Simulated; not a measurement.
# TaPbO4: a trial structure relaxed

Where does this trial cell of TaPbO4 go when cell and atoms are let free?

Computed with an electronic-structure code (DFT PBE, scalar-relativistic, plane waves, PAW, unless a step's input says otherwise).

## (1) The system as given

It takes space group F-43m (No. 216, cubic). Conventional cell: a = 6.921 Å, b = 6.921 Å, c = 6.921 Å, α = 90.00°, β = 90.00°, γ = 90.00°. Around Ta (site symmetry -43m) lie 12 O at 2.91 Å. Pb (site symmetry -43m) has 4 O at 1.32 Å in its first shell of neighbours. O (site symmetry 3m) has 1 Pb at 1.32 Å in its first shell of neighbours.

Coordinates:

```xyz
6
Lattice="0.0000 3.4604 3.4604 3.4604 0.0000 3.4604 3.4604 3.4604 0.0000" Properties=species:S:1:pos:R:3 pbc="T T T"
Ta    0.0000    0.0000    0.0000
Pb    3.4604    3.4604    3.4604
O     2.6980    2.6980    4.2227
O     4.2227    4.2227    4.2227
O     4.2227    2.6980    2.6980
O     2.6980    4.2227    2.6980
```

Recipe of the guess: species swapped into a database cell of RbClO4 (F-43m, No. 216), with Ta on the Rb sites and Pb on the Cl sites. The dimensions are guesses.

## (2) The guess as it stands, on a coarse mesh

File input.yaml:

```yaml
crystal:
  lattice:
    - [0.0, 3.46036522, 3.46036522]
    - [3.46036522, 0.0, 3.46036522]
    - [3.46036522, 3.46036522, 0.0]
  atoms:
    - { symbol: Ta, position: [0.0, 0.0, 0.0] }
    - { symbol: Pb, position: [0.5, 0.5, 0.5] }
    - { symbol: O, position: [0.61015165, 0.61015165, 0.16954505] }
    - { symbol: O, position: [0.61015165, 0.61015165, 0.61015165] }
    - { symbol: O, position: [0.16954505, 0.61015165, 0.61015165] }
    - { symbol: O, position: [0.61015165, 0.16954505, 0.61015165] }
basis:
  ecutwfc: 420
kpoints:
  mp_grid: { grid: [4, 4, 4] }
hamiltonian:
  xc: pbe
scf:
  occupations: { method: gaussian, width: 0.1 }
  lower_state_search: "off"
output:
  forces: true
  stress: true
  eigenvalues: true
```

The run is started by

```sh
$ dft run input.yaml --threads 1 --pin off --max-ram 2560MiB --backend cpu --events-out ev --progress --plain --runs-dir out
```

The log of the run (excerpt; [...] marks lines left out):

```text
[...]
SCF converged after 13 iterations
Free energy (F): -24017.190505 eV
[...]
E sigma→0 (E₀):  -24017.170808 eV
Entropy (-TS):   -0.039395 eV (-6.566 meV/atom)
Fermi energy:    11.325712 eV
[...]
--- Forces (eV/Å), atoms counted from 1 ---
  atom   1  Ta     0.00000000    -0.00000000    -0.00000000
  atom   2  Pb     0.00000000    -0.00000000     0.00000000
  atom   3  O    -51.68402001   -51.68402001    51.68402001
  atom   4  O     51.68402001    51.68402001    51.68402001
  atom   5  O     51.68402001   -51.68402001   -51.68402001
  atom   6  O    -51.68402001    51.68402001   -51.68402001
[...]
--- Stress (GPa, compression-positive) ---
      305.876539      -0.000000       0.000000
       -0.000000     305.876539      -0.000000
        0.000000      -0.000000     305.876539
  P = ⅓ Tr σ = 305.8765 GPa (3058.765 kbar)
--- Band table (eV; the first three rows and the last of 8) ---
[...]
```

Run time: 7.6 s. Hardware: 1 thread of Intel Xeon at 2.50GHz (Skylake/Cascade Lake), shared host; peak memory 0.35 GiB.

The probe gives pressure 305.9 GPa, largest force 89.52 eV/Å, gap on this mesh none (metal). A cheap, loose relaxation comes first.

## (3) Spin check on a coarse mesh

Changes to input.yaml since step 2:

```diff
@@ -6,3 +6,3 @@
   atoms:
-    - { symbol: Ta, position: [0.0, 0.0, 0.0] }
+    - { symbol: Ta, position: [0.0, 0.0, 0.0], spin: 1.0 }
     - { symbol: Pb, position: [0.5, 0.5, 0.5] }
@@ -25 +25,4 @@
   eigenvalues: true
+  populations: true
+magnetization:
+  spin_polarized: true
```

The run is started by

```sh
$ dft run input.yaml --threads 1 --pin off --max-ram 2560MiB --backend cpu --events-out ev --progress --plain --runs-dir out
```

The log of the run (excerpt; [...] marks lines left out):

```text
[...]
SCF converged after 33 iterations
Magnetization: 4.5718 μB (27.7859 up, 23.2141 down)
Absolute magnetization: 4.5737 μB (∫|ρ↑−ρ↓|, with the PAW one-centre terms)
Spin contamination: 0.0512 ħ² per cell (⟨S²⟩ above its minimum at these occupations)
[...]
        0.000000      -0.000000     309.043705
  P = ⅓ Tr σ = 309.0437 GPa (3090.437 kbar)
--- Band table (eV; the first three rows and the last of 16) ---
[...]
--- Löwdin populations: 6 sites ---
  site symbol       q [e]    m [muB]
     0     Ta     12.3973     3.2343
     1     Pb     11.4840     0.2956
     2      O      6.4487     0.2095
     3      O      6.4487     0.2095
     4      O      6.4487     0.2095
     5      O      6.4487     0.2095
  spilling = 0.025957 (of n_electrons = 51.000000)
```

Wall time 25 s (1 thread of Intel Xeon at 2.50GHz (Skylake/Cascade Lake), shared host); peak memory 0.38 GiB.

Site by site:

| atom | moment in the atom's sphere (μB) | Löwdin electrons |
| --- | --- | --- |
| Ta1 | 2.18 | 12.40 |
| Pb2 | 0.14 | 11.48 |
| O3 | 0.14 | 6.45 |
| O4 | 0.14 | 6.45 |
| O5 | 0.14 | 6.45 |
| O6 | 0.14 | 6.45 |

The Löwdin counts miss 1.32 of the 51 electrons, which the atomic orbitals do not span, so they are no charges.

The same cell is solved with trial moments on Ta. The largest site moment that stays is 2.18 μB and the cell's total 4.57 μB. The workflow keeps spin only above 0.25 μB on a site, so spin is kept from here on.

[end of part 1 of 4]
